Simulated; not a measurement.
Program: an electronic-structure code.

input.yaml

```yaml
accuracy: low
crystal:
  lattice:
    - [0.0, 4.71954, 4.71954]
    - [4.71954, 0.0, 4.71954]
    - [4.71954, 4.71954, 0.0]
  atoms:
    - { symbol: Li, position: [0.13636769, 0.13946724, 0.05744635] }
    - { symbol: Li, position: [0.37609235, 0.41964958, 0.37949189] }
    - { symbol: O, position: [0.03002817, -0.07808465, -0.01270352] }
    - { symbol: Li, position: [0.09030588, 0.14622457, 0.63162627] }
    - { symbol: Li, position: [0.37677221, 0.40331099, 0.87820154] }
    - { symbol: O, position: [-0.00075382, -0.01048611, 0.50737772] }
    - { symbol: Li, position: [0.16390232, 0.66157091, 0.13304838] }
    - { symbol: Li, position: [0.33288852, 0.84542316, 0.45926843] }
    - { symbol: O, position: [-0.07222476, 0.43458211, 0.030833] }
    - { symbol: Li, position: [0.09854445, 0.64585133, 0.61812086] }
    - { symbol: Li, position: [0.44595051, 0.87001324, 0.79532717] }
    - { symbol: O, position: [0.04571098, 0.43637924, 0.53308273] }
    - { symbol: Li, position: [0.55492452, 0.17815652, 0.17475574] }
    - { symbol: Li, position: [0.99905551, 0.28548464, 0.30558014] }
    - { symbol: O, position: [0.49371629, 0.05729244, -0.0297317] }
    - { symbol: Li, position: [0.61149212, 0.16072588, 0.61336214] }
    - { symbol: Li, position: [0.82194008, 0.45587194, 0.82100383] }
    - { symbol: O, position: [0.53296748, -0.01025832, 0.5013988] }
    - { symbol: Li, position: [0.59033661, 0.67291921, 0.16410706] }
    - { symbol: Li, position: [0.8794757, 0.8673343, 0.3728101] }
    - { symbol: O, position: [0.47289476, 0.51776409, 0.02106692] }
    - { symbol: Li, position: [0.94385077, 0.87094849, 0.83012911] }
    - { symbol: O, position: [0.47731709, 0.5452553, 0.5097176] }
total_charge: -1
basis:
  ecutwfc: 420.0
kpoints:
  mp_grid: { grid: [2, 2, 2] }
hamiltonian:
  xc: lda
scf:
  occupations: { method: fermi_dirac, width: 0.05 }
  lower_state_search: "off"
  max_iter: 76
md:
  timestep: 15.0
  n_steps: 25
  ensemble: nve
  temperature: 1950.0
  initial_velocities: maxwell_boltzmann
  seed: 873950
  friction: 0.02
  temperature_schedule: [{ n_steps: 10, end_temperature: 100.0 }]
```

Command:

```bash
$ dft run input.yaml --threads 1 --pin off --max-ram 3072MiB --backend cpu --events-out ev --progress --plain --runs-dir out
```

Q: Does this input run?

A: The input was rejected before any iteration.

```
Error: invalid value for `md.friction`: only applies to ensemble: nvt_langevin or npt_langevin — drop it or switch ensemble
```

Run time: the LDA dynamics run behind this (23 atoms in its input) lasted 0.03 s of wall time on one thread of Intel Xeon Platinum 8488C (Sapphire Rapids), with a peak memory of 0.052 GiB. The host was shared, so the time is rough. The program was a development build.
